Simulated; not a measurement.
# C₂H₄GeO: single points with varied inputs

Aim: run C₂H₄GeO under a spread of inputs, and see what each costs and gives.

Computed with an electronic-structure code, Gaussian basis. Level: the settings change from run to run.

## Step 1: The relaxed structure

An earlier PBE0-D4 in a triple-zeta def2 set relaxation fixed the geometry.

SMILES `C#[C][GeH2][OH]`, 8 atoms, charge 0, spin multiplicity 1.

Atoms are counted from 1 here; the program's logs count them from 0.

Bond lengths: C1–C2 1.204 Å, C1–H5 1.066 Å, C2–Ge3 1.892 Å, Ge3–O4 1.778 Å, Ge3–H6 1.538 Å, Ge3–H7 1.538 Å, O4–H8 0.960 Å. Angles: C2–C1–H5 179.4°, C1–C2–Ge3 178.1°, C2–Ge3–O4 104.8°, C2–Ge3–H6 110.0°, C2–Ge3–H7 110.0°, O4–Ge3–H6 110.3°, O4–Ge3–H7 110.3°, H6–Ge3–H7 111.2°, Ge3–O4–H8 112.5°.

## Step 2: PBE-QIDH/STO-3G

Set apart from the defaults: atoms shaken by 0.15 Å, a point charge of -1.00 e beside it.

The input, in.yaml:

```yaml
crystal:
  periodic: [false, false, false]
  atoms:
    - {symbol: C, position_ang: [-0.636848, 1.960768, -1.055065]}
    - {symbol: C, position_ang: [-0.153848, 0.882082, -0.535721]}
    - {symbol: Ge, position_ang: [0.430212, -0.483710, 0.467037]}
    - {symbol: O, position_ang: [-0.839066, -1.742690, 0.405651]}
    - {symbol: H, position_ang: [-1.029286, 2.976521, -1.532588]}
    - {symbol: H, position_ang: [0.660650, -0.181525, 2.092787]}
    - {symbol: H, position_ang: [1.785555, -0.926883, -0.027933]}
    - {symbol: H, position_ang: [-0.467300, -2.719248, 0.837966]}
basis:
  gaussian: {orbitals: STO-3G, point_charges: [{charge: -1.00, position_ang: [5.040, 0.355, -0.700]}]}
hamiltonian: {xc: {name: PBE-QIDH}}
output: {forces: true}
```

Run with:

```
$ dft run in.yaml --threads 2 --pin off --events-out ev --progress --plain --max-ram 4352MiB
```

The program printed, cut to the lines that bear on the results:

```text
Functional definition: PBE-QIDH
  name "PBE-QIDH"
  cite "Brémond, Sancho-García, Pérez-Jiménez & Adamo, J. Chem. Phys. 141, 031101 (2014) doi:10.1063/1.4890314"
  cite "Perdew, Burke & Ernzerhof, Phys. Rev. Lett. 77, 3865 (1996) doi:10.1103/PhysRevLett.77.3865"
[...]
441 factors; integrals over basis functions are off by at most 3.4e-5 eV
[...]
mean field -59972.69259507 eV, -2203.9558019178 hartree, gradient 5.5e-6 eV, S^2 0.000000; 0 other end points of the search recorded, 0 dependent functions left out; unrestricted orbitals would lower it
12 core orbitals not correlated: weight in the atoms' cores, before any rotation towards them, 1.000 or more for the frozen orbitals, at most 0.000 for the correlated occupied ones
reference -59972.69260169 eV, -2203.9558021611 hartree; 16, 16 occupied and 9, 9 virtual orbitals, 441 factors
second order -8.41519759 eV of doubles, -0.00000000 eV of singles
[...]
Total energy: -59975.49766755 eV, -2204.0588864302 hartree
Atom 0 at    -0.636848     1.960768    -1.055065 Å, force     1.775320    -3.319112     1.640458 eV/Å
Atom 1 at    -0.153848     0.882082    -0.535721 Å, force    -3.314841     6.618594    -2.468026 eV/Å
Atom 2 at     0.430212    -0.483710     0.467037 Å, force     1.974686    -0.688349     2.581178 eV/Å
Atom 3 at    -0.839066    -1.742690     0.405651 Å, force     1.011801    -3.746481     1.355342 eV/Å
Atom 4 at    -1.029286     2.976521    -1.532588 Å, force     1.309161    -3.431308     1.471294 eV/Å
Atom 5 at     0.660650    -0.181525     2.092787 Å, force    -0.635842    -0.169510    -3.154877 eV/Å
Atom 6 at     1.785555    -0.926883    -0.027933 Å, force    -1.182914     0.165217     0.308117 eV/Å
Atom 7 at    -0.467300    -2.719248     0.837966 Å, force    -0.903495     4.594509    -1.756770 eV/Å
Dipole moment:     0.307902    -0.025934     0.066889 e Å
```

Run time: 2.1 s. Hardware: 2 threads of Arm Neoverse V1, shared host.

Largest force 7.803 eV/Å, dipole 1.52 D.

## Step 3: PBEsol/cc-pVDZ

Set apart from the defaults: coordinates scaled by 0.92, D4 dispersion.

The input, in.yaml:

```yaml
crystal:
  periodic: [false, false, false]
  atoms:
    - {symbol: C, position_ang: [-0.564399, 1.749553, -1.102360]}
    - {symbol: C, position_ang: [-0.178259, 0.894968, -0.512096]}
    - {symbol: Ge, position_ang: [0.475151, -0.417048, 0.426520]}
    - {symbol: O, position_ang: [-0.658425, -1.593242, 0.346253]}
    - {symbol: H, position_ang: [-0.914868, 2.500421, -1.626948]}
    - {symbol: H, position_ang: [0.663557, -0.006286, 1.767145]}
    - {symbol: H, position_ang: [1.689138, -0.864042, -0.146126]}
    - {symbol: H, position_ang: [-0.427069, -2.316854, 0.796277]}
basis:
  gaussian: {orbitals: cc-pVDZ}
hamiltonian: {xc: {name: PBEsol}, dispersion: d4}
```

The command is unchanged.

The program printed:

```text
Functional definition: PBEsol
  name "PBEsol"
  cite "Perdew et al., Phys. Rev. Lett. 100, 136406 (2008) doi:10.1103/PhysRevLett.100.136406"
  cite "Perdew, Burke & Ernzerhof, Phys. Rev. Lett. 77, 3865 (1996) doi:10.1103/PhysRevLett.77.3865"
  parent pbesol
  exchange = pbesol_x
  correlation = pbesol_c
1102 factors; their error is unknown
mean field evaluation 1: about -60618.1829 eV, gradient 7.0e1 eV
mean field evaluation 2: about -60594.5606 eV, gradient 1.3e2 eV
mean field evaluation 4: about -60628.7822 eV, gradient 7.3e0 eV
mean field evaluation 8: about -60628.9042 eV, gradient 2.3e-1 eV
mean field -60628.87833815 eV, -2228.0701831973 hartree, gradient 4.4e-5 eV, S^2 0.000000; 0 other end points of the search recorded, 0 dependent functions left out
reference -60628.87837089 eV, -2228.0701844003 hartree; 28, 28 occupied and 61, 61 virtual orbitals, 1102 factors
Total energy: -60628.92672147 eV, -2228.0719612516 hartree
```

It took 1.1 s on 2 threads of Arm Neoverse V1, shared host.

## Step 4: revPBE0/STO-3G

Options: D3(BJ) with three-body dispersion.

The input, in.yaml:

```yaml
crystal:
  periodic: [false, false, false]
  atoms:
    - {symbol: C, position_ang: [-0.613477, 1.901688, -1.198218]}
    - {symbol: C, position_ang: [-0.193760, 0.972792, -0.556626]}
    - {symbol: Ge, position_ang: [0.516468, -0.453313, 0.463608]}
    - {symbol: O, position_ang: [-0.715679, -1.731785, 0.376362]}
    - {symbol: H, position_ang: [-0.994422, 2.717849, -1.768422]}
    - {symbol: H, position_ang: [0.721257, -0.006832, 1.920810]}
    - {symbol: H, position_ang: [1.836019, -0.939176, -0.158832]}
    - {symbol: H, position_ang: [-0.464206, -2.518319, 0.865518]}
basis:
  gaussian: {orbitals: STO-3G}
hamiltonian: {xc: {name: revPBE0}, dispersion: d3bjatm}
```

Launched as before.

The program printed:

```text
Functional definition: revPBE0
  name "revPBE0"
  cite "Zhang & Yang, Phys. Rev. Lett. 80, 890 (1998) doi:10.1103/PhysRevLett.80.890"
  cite "Adamo & Barone, J. Chem. Phys. 110, 6158 (1999) doi:10.1063/1.478522"
  cite "Perdew, Burke & Ernzerhof, Phys. Rev. Lett. 77, 3865 (1996) doi:10.1103/PhysRevLett.77.3865"
  parameter a = 0.25
  parameter kappa = 1.245
  parameter beta = 0.06672455060314922
  exchange = (1 - a)*pbe_x(kappa = kappa, mu = beta*pi^2/3) + a*exact_x
  correlation = pbe_c(beta = beta)
441 factors; integrals over basis functions are off by at most 3.4e-5 eV
mean field evaluation 1: about -59988.2831 eV, gradient 4.2e1 eV
mean field evaluation 2: about -59989.3347 eV, gradient 3.5e1 eV
mean field evaluation 4: about -59993.2475 eV, gradient 7.4e0 eV
mean field evaluation 8: about -59993.3188 eV, gradient 1.6e-1 eV
mean field -59993.31892137 eV, -2204.7138054284 hartree, gradient 7.0e-6 eV, S^2 0.000000; 0 other end points of the search recorded, 0 dependent functions left out
reference -59993.31894168 eV, -2204.7138061745 hartree; 28, 28 occupied and 9, 9 virtual orbitals, 441 factors
Total energy: -59993.61653069 eV, -2204.7247423690 hartree
```

Run time: 0.66 s. Hardware: 2 threads of Arm Neoverse V1, shared host.

## Step 5: PBE-QIDH/STO-3G

Changes to in.yaml since step 4:

```diff
@@ -13,2 +13,2 @@
   gaussian: {orbitals: STO-3G}
-hamiltonian: {xc: {name: revPBE0}, dispersion: d3bjatm}
+hamiltonian: {xc: {name: PBE-QIDH}}
```

Launched as before.

The program printed, cut to the lines that bear on the results:

```text
Functional definition: PBE-QIDH
  name "PBE-QIDH"
  cite "Brémond, Sancho-García, Pérez-Jiménez & Adamo, J. Chem. Phys. 141, 031101 (2014) doi:10.1063/1.4890314"
  cite "Perdew, Burke & Ernzerhof, Phys. Rev. Lett. 77, 3865 (1996) doi:10.1103/PhysRevLett.77.3865"
[...]
441 factors; integrals over basis functions are off by at most 3.4e-5 eV
[...]
mean field -59974.24524312 eV, -2204.0128606811 hartree, gradient 9.0e-6 eV, S^2 0.000000; 0 other end points of the search recorded, 0 dependent functions left out
12 core orbitals not correlated: weight in the atoms' cores, before any rotation towards them, 1.000 or more for the frozen orbitals, at most 0.000 for the correlated occupied ones
reference -59974.24524978 eV, -2204.0128609261 hartree; 16, 16 occupied and 9, 9 virtual orbitals, 441 factors
second order -7.13971018 eV of doubles, -0.00000000 eV of singles
Total energy: -59976.62515318 eV, -2204.1003207626 hartree
```

It took 1 s on 2 threads of Arm Neoverse V1, shared host.

## Step 6: wB97X/x2c-TZVPPall

Options: multiplicity 3, atoms shaken by 0.03 Å, density fitting with def2-universal-jkfit.

The input, in.yaml:

```yaml
crystal:
  periodic: [false, false, false]
  atoms:
    - {symbol: C, position_ang: [-0.620003, 1.921517, -1.248556]}
    - {symbol: C, position_ang: [-0.185544, 0.946497, -0.576094]}
    - {symbol: Ge, position_ang: [0.503663, -0.460596, 0.469087]}
    - {symbol: O, position_ang: [-0.655552, -1.737430, 0.361935]}
    - {symbol: H, position_ang: [-0.977719, 2.680119, -1.798170]}
    - {symbol: H, position_ang: [0.723410, -0.059510, 1.911586]}
    - {symbol: H, position_ang: [1.783873, -0.992726, -0.117096]}
    - {symbol: H, position_ang: [-0.460584, -2.541536, 0.847122]}
basis:
  gaussian: {orbitals: x2c-TZVPPall, fitting: {mean_field: def2-universal-jkfit}}
magnetization: {spin_polarized: true, initial_magnetization: 2}
hamiltonian: {xc: {name: wB97X}}
output: {forces: true}
```

Launched as before.

The program printed, cut to the lines that bear on the results:

```text
Functional definition: wB97X
  name "wB97X"
  cite "Chai & Head-Gordon, J. Chem. Phys. 128, 084106 (2008) doi:10.1063/1.2834918"
  cite "Becke, J. Chem. Phys. 107, 8554 (1997) doi:10.1063/1.475007"
[...]
  # The coefficients of nought are those of the uniform gas.
[...]
      + exact_x_lr(omega)
[...]
      + integral(e_c_pw_opposite_spin*poly(b97_u_opposite, 1, cos1, cos2, cos3, cos4))
565 factors; integrals over basis functions are off by at most 1.1e0 eV
565 factors; integrals over basis functions are off by at most 4.7e-6 eV
[...]
mean field -61295.77685941 eV, -2252.5782518134 hartree, gradient 2.8e-8 eV, S^2 2.007005; 4 other end points of the search recorded, 0 dependent functions left out
[...]
reference -61295.77683087 eV, -2252.5782507646 hartree; 29, 27 occupied and 168, 170 virtual orbitals, 565 factors
Total energy: -61295.77683087 eV, -2252.5782507646 hartree
Relativity: scalar
Atom 0 at    -0.620003     1.921517    -1.248556 Å, force    -0.560771     1.749519    -1.106439 eV/Å
Atom 1 at    -0.185544     0.946497    -0.576094 Å, force     1.731738    -4.061435     2.923685 eV/Å
Atom 2 at     0.503663    -0.460596     0.469087 Å, force     0.947838     1.187783    -0.139762 eV/Å
Atom 3 at    -0.655552    -1.737430     0.361935 Å, force    -1.365459    -1.398761     0.002121 eV/Å
Atom 4 at    -0.977719     2.680119    -1.798170 Å, force    -1.097783     2.188304    -1.606535 eV/Å
Atom 5 at     0.723410    -0.059510     1.911586 Å, force    -0.120892     0.194571     0.252122 eV/Å
Atom 6 at     1.783873    -0.992726    -0.117096 Å, force     0.429012    -0.034129    -0.266564 eV/Å
Atom 7 at    -0.460584    -2.541536     0.847122 Å, force     0.036317     0.174149    -0.058628 eV/Å
Dipole moment:     0.157223     0.071698     0.087936 e Å
```

Run time: 2.1 min. Hardware: 2 threads of Arm Neoverse V1, shared host; peak memory 0.89 GiB.

Largest force 5.295 eV/Å, dipole 0.93 D, ⟨S²⟩ 2.007.

## Step 7: HF/6-31G*

Set apart from the defaults: relativity set to scalar.

The input, in.yaml:

```yaml
crystal:
  periodic: [false, false, false]
  atoms:
    - {symbol: C, position_ang: [-0.613477, 1.901688, -1.198218]}
    - {symbol: C, position_ang: [-0.193760, 0.972792, -0.556626]}
    - {symbol: Ge, position_ang: [0.516468, -0.453313, 0.463608]}
    - {symbol: O, position_ang: [-0.715679, -1.731785, 0.376362]}
    - {symbol: H, position_ang: [-0.994422, 2.717849, -1.768422]}
    - {symbol: H, position_ang: [0.721257, -0.006832, 1.920810]}
    - {symbol: H, position_ang: [1.836019, -0.939176, -0.158832]}
    - {symbol: H, position_ang: [-0.464206, -2.518319, 0.865518]}
basis:
  gaussian: {orbitals: "6-31G*"}
hamiltonian: {xc: {name: HF}, pseudopotentials: {relativity: scalar}}
output: {forces: true}
```

The command is unchanged.

The program printed, cut to the lines that bear on the results:

```text
Functional definition: HF
  name "HF"
  cite "Fock, Z. Phys. 61, 126 (1930) doi:10.1007/BF01340294"
  parent pbe
[...]
850 factors; integrals over basis functions are off by at most 5.3e-4 eV
[...]
mean field -61101.04601487 eV, -2245.4220252700 hartree, gradient 2.3e-5 eV, S^2 0.000000; 0 other end points of the search recorded, 0 dependent functions left out
[...]
reference -61101.04601487 eV, -2245.4220252700 hartree; 28, 28 occupied and 60, 60 virtual orbitals, 850 factors
Total energy: -61101.04601487 eV, -2245.4220252700 hartree
Relativity: scalar
Atom 0 at    -0.613477     1.901688    -1.198218 Å, force     0.387947    -0.905406     0.614215 eV/Å
Atom 1 at    -0.193760     0.972792    -0.556626 Å, force    -0.457891     1.199679    -0.783401 eV/Å
Atom 2 at     0.516468    -0.453313     0.463608 Å, force    -0.196004    -0.153682    -0.036680 eV/Å
Atom 3 at    -0.715679    -1.731785     0.376362 Å, force     0.510332    -0.350563     0.432168 eV/Å
Atom 4 at    -0.994422     2.717849    -1.768422 Å, force     0.123955    -0.263761     0.184641 eV/Å
Atom 5 at     0.721257    -0.006832     1.920810 Å, force    -0.001102    -0.072738    -0.155924 eV/Å
Atom 6 at     1.836019    -0.939176    -0.158832 Å, force    -0.136475     0.040399     0.096859 eV/Å
Atom 7 at    -0.464206    -2.518319     0.865518 Å, force    -0.230762     0.506072    -0.351880 eV/Å
Dipole moment:     0.307342     0.008436     0.161596 e Å
```

It took 1.1 s on 2 threads of Arm Neoverse V1, shared host.

Largest force 1.504 eV/Å, dipole 1.67 D.

## Step 8: SPW92/6-31G

Set apart from the defaults: high accuracy.

Changes to in.yaml since step 7:

```diff
@@ -12,4 +12,4 @@
 basis:
-  gaussian: {orbitals: "6-31G*"}
-hamiltonian: {xc: {name: HF}, pseudopotentials: {relativity: scalar}}
-output: {forces: true}
+  gaussian: {orbitals: 6-31G}
+hamiltonian: {xc: {name: SPW92}}
+accuracy: high
```

The command is unchanged.

The program printed:

```text
Functional definition: SPW92
  name "SPW92"
  cite "Dirac, Proc. Camb. Phil. Soc. 26, 376 (1930) doi:10.1017/S0305004100016108"
  cite "Slater, Phys. Rev. 81, 385 (1951) doi:10.1103/PhysRev.81.385"
  cite "Perdew & Wang, Phys. Rev. B 45, 13244 (1992) doi:10.1103/PhysRevB.45.13244"
  exchange = slater_x
  correlation = pw_c
1369 factors; integrals over basis functions are off by at most 4.2e-9 eV
mean field evaluation 1: about -60561.4118 eV, gradient 6.8e1 eV
mean field evaluation 2: about -60512.7144 eV, gradient 1.6e2 eV
mean field evaluation 4: about -60570.5129 eV, gradient 1.2e1 eV
mean field evaluation 8: about -60570.8458 eV, gradient 3.4e-1 eV
mean field evaluation 16: about -60570.8369 eV, gradient 5.9e-6 eV
mean field -60570.83685843 eV, -2225.9371981596 hartree, gradient 3.6e-8 eV, S^2 0.000000; 0 other end points of the search recorded, 0 dependent functions left out
reference -60570.83686233 eV, -2225.9371983029 hartree; 28, 28 occupied and 36, 36 virtual orbitals, 1369 factors
Total energy: -60570.83686233 eV, -2225.9371983029 hartree
```

It took 1.7 s on 2 threads of Arm Neoverse V1, shared host.

## Step 9: LC-wPBE/def2-SVP

Options: atoms shaken by 0.15 Å.

The input, in.yaml:

```yaml
crystal:
  periodic: [false, false, false]
  atoms:
    - {symbol: C, position_ang: [-0.574255, 1.903990, -0.949548]}
    - {symbol: C, position_ang: [-0.346287, 1.099865, -0.704578]}
    - {symbol: Ge, position_ang: [0.663048, -0.484588, 0.369864]}
    - {symbol: O, position_ang: [-0.668399, -1.683097, 0.478017]}
    - {symbol: H, position_ang: [-0.980192, 2.889090, -1.863592]}
    - {symbol: H, position_ang: [0.745760, 0.060732, 1.939059]}
    - {symbol: H, position_ang: [1.863808, -0.938820, 0.019200]}
    - {symbol: H, position_ang: [-0.445152, -2.484537, 0.802374]}
basis:
  gaussian: {orbitals: def2-SVP}
hamiltonian: {xc: {name: LC-wPBE}}
output: {forces: true}
```

The command is unchanged.

The program printed, cut to the lines that bear on the results:

```text
Functional definition: LC-wPBE
  name "LC-wPBE"
  cite "Vydrov & Scuseria, J. Chem. Phys. 125, 234109 (2006) doi:10.1063/1.2409292"
  cite "Heyd & Scuseria, J. Chem. Phys. 120, 7274 (2004) doi:10.1063/1.1668634"
  cite "Ernzerhof & Perdew, J. Chem. Phys. 109, 3313 (1998) doi:10.1063/1.476928"
  cite "Perdew, Burke & Ernzerhof, Phys. Rev. Lett. 77, 3865 (1996) doi:10.1103/PhysRevLett.77.3865"
  parent pbe
[...]
1042 factors; their error is unknown
290 factors; integrals over basis functions are off by at most 2.3e-5 eV
[...]
mean field -60666.42102869 eV, -2229.4498516272 hartree, gradient 1.7e-5 eV, S^2 0.000000; 0 other end points of the search recorded, 0 dependent functions left out
[...]
reference -60666.42102869 eV, -2229.4498516274 hartree; 28, 28 occupied and 66, 66 virtual orbitals, 1042 factors
Total energy: -60666.42102869 eV, -2229.4498516274 hartree
Atom 0 at    -0.574255     1.903990    -0.949548 Å, force   -29.770727    98.645517   -35.569034 eV/Å
Atom 1 at    -0.346287     1.099865    -0.704578 Å, force    30.394606   -97.472183    32.869522 eV/Å
Atom 2 at     0.663048    -0.484588     0.369864 Å, force    -7.898477     4.210122     2.473740 eV/Å
Atom 3 at    -0.668399    -1.683097     0.478017 Å, force    -0.442554     4.408171    -2.145884 eV/Å
Atom 4 at    -0.980192     2.889090    -1.863592 Å, force     1.623475    -3.358506     4.372417 eV/Å
Atom 5 at     0.745760     0.060732     1.939059 Å, force     0.121792    -0.304988    -1.768709 eV/Å
Atom 6 at     1.863808    -0.938820     0.019200 Å, force     4.768183    -1.816157    -2.004318 eV/Å
Atom 7 at    -0.445152    -2.484537     0.802374 Å, force     1.203703    -4.311977     1.772266 eV/Å
Dipole moment:     0.473133    -0.199175    -0.051936 e Å
```

It took 1.8 s on 2 threads of Arm Neoverse V1, shared host.

Largest force 109.006 eV/Å, dipole 2.48 D.

## Step 10: CCSD/def2-SVP

This run has atoms shaken by 0.15 Å, the search for lower states set to light.

The input, in.yaml:

```yaml
crystal:
  periodic: [false, false, false]
  atoms:
    - {symbol: C, position_ang: [-0.513571, 1.812346, -1.273479]}
    - {symbol: C, position_ang: [-0.113422, 1.105462, -0.534553]}
    - {symbol: Ge, position_ang: [0.625873, -0.462603, 0.433298]}
    - {symbol: O, position_ang: [-0.792851, -1.735387, 0.166330]}
    - {symbol: H, position_ang: [-1.156801, 2.801546, -1.569932]}
    - {symbol: H, position_ang: [0.771490, 0.015594, 2.003167]}
    - {symbol: H, position_ang: [2.074875, -0.915093, -0.469863]}
    - {symbol: H, position_ang: [-0.420560, -3.031342, 1.021559]}
basis:
  gaussian: {orbitals: def2-SVP}
hamiltonian: {xc: {name: HF}}
correlation: {method: ccsd}
scf: {lower_state_search: light}
```

Launched as before.

The program printed, cut to the lines that bear on the results:

```text
Functional definition: HF
  name "HF"
  cite "Fock, Z. Phys. 61, 126 (1930) doi:10.1007/BF01340294"
  parent pbe
[...]
939 factors; integrals over basis functions are off by at most 1.2e-3 eV
[...]
mean field -60616.95776793 eV, -2227.6321103219 hartree, gradient 2.4e-6 eV, S^2 0.000000; 0 other end points of the search recorded, 0 dependent functions left out; unrestricted orbitals would lower it
12 core orbitals not correlated: weight in the atoms' cores, before any rotation towards them, 1.000 or more for the frozen orbitals, at most 0.000 for the correlated occupied ones
reference -60616.95776793 eV, -2227.6321103219 hartree; 16, 16 occupied and 66, 66 virtual orbitals, 939 factors
second order -18.76983660 eV of doubles, -0.00000000 eV of singles
cycle   1  -18.48718596 eV  change    2.8e-1 eV  update   1.3e-1
[...]
cycle  12  -19.48073100 eV  change   -2.2e-5 eV  update   1.2e-5
Total energy: -60636.43849893 eV, -2228.3480139816 hartree
```

Wall time 4.2 s (2 threads of Arm Neoverse V1, shared host); peak memory 0.35 GiB.

T1 0.016.

## Step 11: All runs side by side

| level | charge | multiplicity | geometry | functions | energy (eV) | time |
| --- | --- | --- | --- | --- | --- | --- |
| PBE-QIDH/STO-3G | 0 | 1 | shaken, point charge | 37 | -59975.498 | 2.1 s |
| PBEsol/cc-pVDZ | 0 | 1 | scaled | 89 | -60628.927 | 1.1 s |
| revPBE0/STO-3G | 0 | 1 | relaxed | 37 | -59993.617 | 0.66 s |
| PBE-QIDH/STO-3G | 0 | 1 | relaxed | 37 | -59976.625 | 1 s |
| wB97X/x2c-TZVPPall | 0 | 3 | shaken | 197 | -61295.777 | 2.1 min |
| HF/6-31G* | 0 | 1 | relaxed | 88 | -61101.046 | 1.1 s |
| SPW92/6-31G | 0 | 1 | relaxed | 64 | -60570.837 | 1.7 s |
| LC-wPBE/def2-SVP | 0 | 1 | shaken | 94 | -60666.421 | 1.8 s |
| CCSD/def2-SVP | 0 | 1 | shaken | 94 | -60636.438 | 4.2 s |

## Step 12: Summary of results

| quantity | value |
| --- | --- |
| runs | 9 |
| quickest | revPBE0/STO-3G, 0.66 s |
| slowest | wB97X/x2c-TZVPPall, 2.1 min |
| spread of total energies, same state and geometry | 1124.4 eV |

What this shows: Run time spans a factor of 194, from revPBE0/STO-3G to wB97X/x2c-TZVPPall. The jobs differ in tasks and options as well as level. The totals spread over 1124 eV; they can't be compared across methods or bases. Some of these runs are scalar-relativistic and others not, which shifts the totals of all-electron atoms past neon by eV; core potentials, where a basis has them, take the core out of the total altogether. At the PBE0-D4/def2-TZVP geometry and in the same state, runs without warnings or point charges leave forces up to 1.50 eV/Å (HF/6-31G*), against 109.0 eV/Å where the atoms were moved.
